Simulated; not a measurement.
# C4H4F6O: one molecule under many settings, part 2 of 2

Gaussian basis; the settings change from run to run.

## Step 8: r2SCAN/aug-cc-pVDZ

Options: charge -1, multiplicity 2, D3(BJ) with three-body dispersion.

File in.yaml:

```yaml
crystal:
  periodic: [false, false, false]
  atoms:
    - {symbol: F, position_ang: [-1.638502, 1.530087, -2.032575]}
    - {symbol: C, position_ang: [-0.738767, 1.305106, -1.018324]}
    - {symbol: C, position_ang: [-1.110787, 0.030854, -0.305242]}
    - {symbol: F, position_ang: [-0.801422, -1.059487, -1.084853]}
    - {symbol: C, position_ang: [-0.379704, -0.121775, 1.028225]}
    - {symbol: F, position_ang: [-0.793323, 0.845247, 1.853974]}
    - {symbol: F, position_ang: [-0.711846, -1.305795, 1.579031]}
    - {symbol: O, position_ang: [0.987423, 0.004584, 0.972017]}
    - {symbol: C, position_ang: [1.727608, -0.990934, 0.368622]}
    - {symbol: F, position_ang: [2.148748, -0.556967, -0.831641]}
    - {symbol: F, position_ang: [2.809348, -1.185806, 1.124413]}
    - {symbol: H, position_ang: [0.261786, 1.219858, -1.447636]}
    - {symbol: H, position_ang: [-0.773796, 2.148123, -0.323306]}
    - {symbol: H, position_ang: [-2.185231, 0.010260, -0.100396]}
    - {symbol: H, position_ang: [1.176867, -1.924155, 0.246993]}
basis:
  gaussian: {orbitals: aug-cc-pVDZ}
total_charge: -1
magnetization: {spin_polarized: true, initial_magnetization: 1}
hamiltonian: {xc: {name: r2SCAN}, dispersion: d3bjatm}
output: {forces: true}
```

Command:

```console
dft run in.yaml --threads 5 --pin off --events-out ev --progress --plain --max-ram 66560MiB --backend cuda --devices 0, --max-vram 37GiB
```

The log of the run:

```text
Functional definition: r2SCAN
  name "r2SCAN"
  cite "Furness, Kaplan, Ning, Perdew & Sun, J. Phys. Chem. Lett. 11, 8208 (2020) doi:10.1021/acs.jpclett.0c02405"
  cite "Furness, Kaplan, Ning, Perdew & Sun, J. Phys. Chem. Lett. 11, 9248 (2020) doi:10.1021/acs.jpclett.0c03077"
  parent r2scan
  parameter k0 = 0.174
  parameter k1 = 0.065
  parameter a1 = 4.9479
  exchange = r2scan_x(k0 = k0, k1 = k1, a1 = a1)
  correlation = r2scan_c
2451 factors; their error is unknown
mean field evaluation 1: about -22546.0123 eV, gradient 3.9e1 eV
mean field evaluation 2: about -22537.4399 eV, gradient 5.9e1 eV
mean field evaluation 4: about -22553.4995 eV, gradient 8.1e0 eV
mean field evaluation 8: about -22553.9184 eV, gradient 3.7e-1 eV
mean field evaluation 16: about -22553.8168 eV, gradient 1.2e-2 eV
mean field evaluation 32: about -22553.8168 eV, gradient 8.3e-6 eV
mean field evaluation 64: about -22553.6767 eV, gradient 4.0e-2 eV
mean field -22553.81682118 eV, -828.8374806523 hartree, gradient 4.9e-6 eV, S^2 0.750084; 10 other end points of the search recorded, 0 dependent functions left out
the calculation of the forces begins
reference -22553.81685455 eV, -828.8374818784 hartree; 46, 45 occupied and 243, 244 virtual orbitals, 2451 factors
Total energy: -22553.90975875 eV, -828.8408960448 hartree
Atom 0 at    -1.638502     1.530087    -2.032575 Å, force    -0.498366     0.149160    -0.672560 eV/Å
Atom 1 at    -0.738767     1.305106    -1.018324 Å, force     0.400274    -0.288636     0.504102 eV/Å
Atom 2 at    -1.110787     0.030854    -0.305242 Å, force    -0.070130     0.617662     0.378317 eV/Å
Atom 3 at    -0.801422    -1.059487    -1.084853 Å, force     0.213190    -0.729703    -0.477296 eV/Å
Atom 4 at    -0.379704    -0.121775     1.028225 Å, force    -0.279777     0.004782    -0.843865 eV/Å
Atom 5 at    -0.793323     0.845247     1.853974 Å, force    -0.201718     0.613155     0.538892 eV/Å
Atom 6 at    -0.711846    -1.305795     1.579031 Å, force    -0.193244    -0.793726     0.382939 eV/Å
Atom 7 at     0.987423     0.004584     0.972017 Å, force     0.616962     0.541978     0.266182 eV/Å
Atom 8 at     1.727608    -0.990934     0.368622 Å, force    -0.953478    -0.323326     0.074094 eV/Å
Atom 9 at     2.148748    -0.556967    -0.831641 Å, force     0.360537     0.314796    -0.847115 eV/Å
Atom 10 at     2.809348    -1.185806     1.124413 Å, force     0.866159    -0.110832     0.552049 eV/Å
Atom 11 at     0.261786     1.219858    -1.447636 Å, force     0.213796    -0.020005    -0.098852 eV/Å
Atom 12 at    -0.773796     2.148123    -0.323306 Å, force    -0.072655     0.341325     0.212191 eV/Å
Atom 13 at    -2.185231     0.010260    -0.100396 Å, force    -0.282038    -0.016455     0.064308 eV/Å
Atom 14 at     1.176867    -1.924155     0.246993 Å, force    -0.119513    -0.300176    -0.033386 eV/Å
Dipole moment:     1.050716    -0.029526     0.006847 e Å
```

Wall time 29 s (1 × H100 (card shared with other runs) with 5 threads of AMD EPYC 7R13, shared host); peak host memory 1.1 GiB.

Largest force 1.033 eV/Å, ⟨S²⟩ 0.750.

## Step 9: PBEsol/STO-3G

Set apart from the defaults: charge +1, multiplicity 2, a point charge of 0.50 e beside it, the search for lower states set to off.

in.yaml, as its differences from that of step 8:

```diff
@@ -19,6 +19,7 @@
 basis:
-  gaussian: {orbitals: aug-cc-pVDZ}
-total_charge: -1
+  gaussian: {orbitals: STO-3G, point_charges: [{charge: 0.50, position_ang: [5.426, 0.069, 0.909]}]}
+total_charge: 1
 magnetization: {spin_polarized: true, initial_magnetization: 1}
-hamiltonian: {xc: {name: r2SCAN}, dispersion: d3bjatm}
+hamiltonian: {xc: {name: PBEsol}}
+scf: {lower_state_search: off}
 output: {forces: true}
```

Command:

```console
dft run in.yaml --threads 5 --pin off --events-out ev --progress --plain --max-ram 66560MiB --backend cpu
```

The log of the run:

```text
Functional definition: PBEsol
  name "PBEsol"
  cite "Perdew et al., Phys. Rev. Lett. 100, 136406 (2008) doi:10.1103/PhysRevLett.100.136406"
  cite "Perdew, Burke & Ernzerhof, Phys. Rev. Lett. 77, 3865 (1996) doi:10.1103/PhysRevLett.77.3865"
  parent pbesol
  exchange = pbesol_x
  correlation = pbesol_c
these checks for a lower state are left out or cut short: stability, starts, cluster_reference, orbital_swaps, neighbouring_geometries, increment
887 factors; integrals over basis functions are off by at most 3.5e-5 eV
mean field evaluation 1: about -22137.7284 eV, gradient 2.5e1 eV
mean field evaluation 2: about -22126.0220 eV, gradient 4.7e1 eV
mean field evaluation 4: about -22138.8544 eV, gradient 1.7e1 eV
mean field evaluation 8: about -22141.7525 eV, gradient 3.9e0 eV
mean field evaluation 16: about -22141.7372 eV, gradient 1.9e-1 eV
mean field -22141.73757789 eV, -813.6938477788 hartree, gradient 2.4e-6 eV, S^2 0.750531; 0 other end points of the search recorded, 0 dependent functions left out
the calculation of the forces begins
reference -22141.73759674 eV, -813.6938484713 hartree; 45, 44 occupied and 14, 15 virtual orbitals, 887 factors
Total energy: -22141.73759674 eV, -813.6938484713 hartree
Atom 0 at    -1.638502     1.530087    -2.032575 Å, force    -1.583613     0.118357    -1.477509 eV/Å
Atom 1 at    -0.738767     1.305106    -1.018324 Å, force     0.962304     1.704213    -0.431336 eV/Å
Atom 2 at    -1.110787     0.030854    -0.305242 Å, force    -1.741658    -1.307136    -2.202770 eV/Å
Atom 3 at    -0.801422    -1.059487    -1.084853 Å, force     0.421008    -1.382780    -1.068534 eV/Å
Atom 4 at    -0.379704    -0.121775     1.028225 Å, force    -0.075675    -0.315149     2.356569 eV/Å
Atom 5 at    -0.793323     0.845247     1.853974 Å, force    -1.306283     2.953182     1.751743 eV/Å
Atom 6 at    -0.711846    -1.305795     1.579031 Å, force    -1.211489    -3.223859     0.703948 eV/Å
Atom 7 at     0.987423     0.004584     0.972017 Å, force     1.676100     4.132458     1.249256 eV/Å
Atom 8 at     1.727608    -0.990934     0.368622 Å, force     0.433423    -2.491518    -1.202200 eV/Å
Atom 9 at     2.148748    -0.556967    -0.831641 Å, force     0.817010     1.328474    -3.344810 eV/Å
Atom 10 at     2.809348    -1.185806     1.124413 Å, force     2.867553    -0.522422     2.455542 eV/Å
Atom 11 at     0.261786     1.219858    -1.447636 Å, force     1.318770    -0.131697    -0.257912 eV/Å
Atom 12 at    -0.773796     2.148123    -0.323306 Å, force     0.105465     0.867172     1.052475 eV/Å
Atom 13 at    -2.185231     0.010260    -0.100396 Å, force    -1.403426     0.139333     0.491152 eV/Å
Atom 14 at     1.176867    -1.924155     0.246993 Å, force    -1.484956    -1.892723    -0.116053 eV/Å
Dipole moment:    -0.591263     0.150523    -0.252723 e Å
Checks for a lower state left out: stability, starts, cluster_reference, orbital_swaps, neighbouring_geometries, increment
```

Run time: 2.7 s. Hardware: 5 threads of AMD EPYC 7R13, shared host.

Largest force 4.631 eV/Å, ⟨S²⟩ 0.751.

## Step 10: r2SCAN/6-31++G**

Set apart from the defaults: charge -1, multiplicity 2, a grid of angular degree 47, D3(BJ) with three-body dispersion.

in.yaml, as its differences from that of step 9:

```diff
@@ -19,7 +19,6 @@
 basis:
-  gaussian: {orbitals: STO-3G, point_charges: [{charge: 0.50, position_ang: [5.426, 0.069, 0.909]}]}
-total_charge: 1
+  gaussian: {orbitals: "6-31++G**", final_grid: {core_spheres: 20, valence_spheres: 16, degree: 47}}
+total_charge: -1
 magnetization: {spin_polarized: true, initial_magnetization: 1}
-hamiltonian: {xc: {name: PBEsol}}
-scf: {lower_state_search: off}
+hamiltonian: {xc: {name: r2SCAN}, dispersion: d3bjatm}
 output: {forces: true}
```

Same command.

The log of the run:

```text
Functional definition: r2SCAN
  name "r2SCAN"
  cite "Furness, Kaplan, Ning, Perdew & Sun, J. Phys. Chem. Lett. 11, 8208 (2020) doi:10.1021/acs.jpclett.0c02405"
  cite "Furness, Kaplan, Ning, Perdew & Sun, J. Phys. Chem. Lett. 11, 9248 (2020) doi:10.1021/acs.jpclett.0c03077"
  parent r2scan
  parameter k0 = 0.174
  parameter k1 = 0.065
  parameter a1 = 4.9479
  exchange = r2scan_x(k0 = k0, k1 = k1, a1 = a1)
  correlation = r2scan_c
2086 factors; their error is unknown
mean field evaluation 1: about -22543.5872 eV, gradient 3.9e1 eV
mean field evaluation 2: about -22534.7955 eV, gradient 6.0e1 eV
mean field evaluation 4: about -22551.0911 eV, gradient 8.5e0 eV
mean field evaluation 8: about -22551.5815 eV, gradient 4.1e-1 eV
mean field evaluation 16: about -22551.4666 eV, gradient 1.0e-2 eV
mean field evaluation 32: about -22551.2484 eV, gradient 1.6e0 eV
mean field evaluation 64: about -22551.2637 eV, gradient 8.0e-1 eV
mean field -22551.46659423 eV, -828.7511114049 hartree, gradient 1.1e-5 eV, S^2 0.750113; 10 other end points of the search recorded, 0 dependent functions left out
the calculation of the forces begins
reference -22551.46662741 eV, -828.7511126243 hartree; 46, 45 occupied and 187, 188 virtual orbitals, 2086 factors
Total energy: -22551.55953161 eV, -828.7545267907 hartree
Atom 0 at    -1.638502     1.530087    -2.032575 Å, force    -0.461462     0.139534    -0.629993 eV/Å
Atom 1 at    -0.738767     1.305106    -1.018324 Å, force     0.499906    -0.232553     0.491048 eV/Å
Atom 2 at    -1.110787     0.030854    -0.305242 Å, force    -0.197290     0.625990     0.393490 eV/Å
Atom 3 at    -0.801422    -1.059487    -1.084853 Å, force     0.189909    -0.722680    -0.459257 eV/Å
Atom 4 at    -0.379704    -0.121775     1.028225 Å, force    -0.267196     0.029954    -0.820869 eV/Å
Atom 5 at    -0.793323     0.845247     1.853974 Å, force    -0.187676     0.586800     0.520708 eV/Å
Atom 6 at    -0.711846    -1.305795     1.579031 Å, force    -0.182232    -0.769207     0.388942 eV/Å
Atom 7 at     0.987423     0.004584     0.972017 Å, force     0.574113     0.476418     0.208624 eV/Å
Atom 8 at     1.727608    -0.990934     0.368622 Å, force    -0.971582    -0.399613     0.039424 eV/Å
Atom 9 at     2.148748    -0.556967    -0.831641 Å, force     0.336505     0.297480    -0.776914 eV/Å
Atom 10 at     2.809348    -1.185806     1.124413 Å, force     0.835038    -0.108918     0.545246 eV/Å
Atom 11 at     0.261786     1.219858    -1.447636 Å, force     0.084552     0.013849    -0.033904 eV/Å
Atom 12 at    -0.773796     2.148123    -0.323306 Å, force    -0.077401     0.286501     0.125691 eV/Å
Atom 13 at    -2.185231     0.010260    -0.100396 Å, force    -0.154865    -0.024782     0.034771 eV/Å
Atom 14 at     1.176867    -1.924155     0.246993 Å, force    -0.020319    -0.198773    -0.027007 eV/Å
Dipole moment:     0.917925    -0.018258     0.164568 e Å
```

Run time: 1.8 min. Hardware: 5 threads of AMD EPYC 7R13, shared host; peak memory 1.3 GiB.

Largest force 1.051 eV/Å, ⟨S²⟩ 0.750.

## Step 11: All runs side by side

```csv
level,charge,multiplicity,geometry,functions,energy (eV),time
PBE-QIDH/6-31G*,0,1,relaxed,173,-22529.616,17 s
r2SCAN0/def2-SVP,0,1,"relaxed, point charge",174,-22531.421,5.5 s
SVWN5/def2-TZVPP,0,1,relaxed,397,-22416.557,8 s
revPBE/6-31G,0,1,relaxed,107,-22548.502,2.1 s
PBE/cc-pVTZ-DK,0,1,shaken,386,-22564.528,8.5 s
B3LYP5/cc-pVDZ,0,1,"relaxed, point charge",174,-22553.103,17 s
r2SCAN/aug-cc-pVDZ,-1,2,relaxed,289,-22553.910,29 s
PBEsol/STO-3G,1,2,"relaxed, point charge",59,-22141.738,2.7 s
r2SCAN/6-31++G**,-1,2,relaxed,233,-22551.560,1.8 min
```

## Step 12: Outcome

What follows sums up all 2 parts.

| quantity | value |
| --- | --- |
| runs | 9 |
| quickest | revPBE/6-31G, 2.1 s |
| slowest | r2SCAN/6-31++G**, 1.8 min |
| spread of total energies, same state and geometry | 131.9 eV |
| dipole, same state and geometry | 0.90 to 0.95 D |

What this shows: r2SCAN/6-31++G** took 52 times as long as revPBE/6-31G. The jobs differ in tasks and options as well as level. The totals spread over 132 eV; they can't be compared across methods or bases. At the PBE0-D4/def2-TZVP geometry and in the same state, the sound runs without point charges leave forces up to 3.26 eV/Å (revPBE/6-31G).
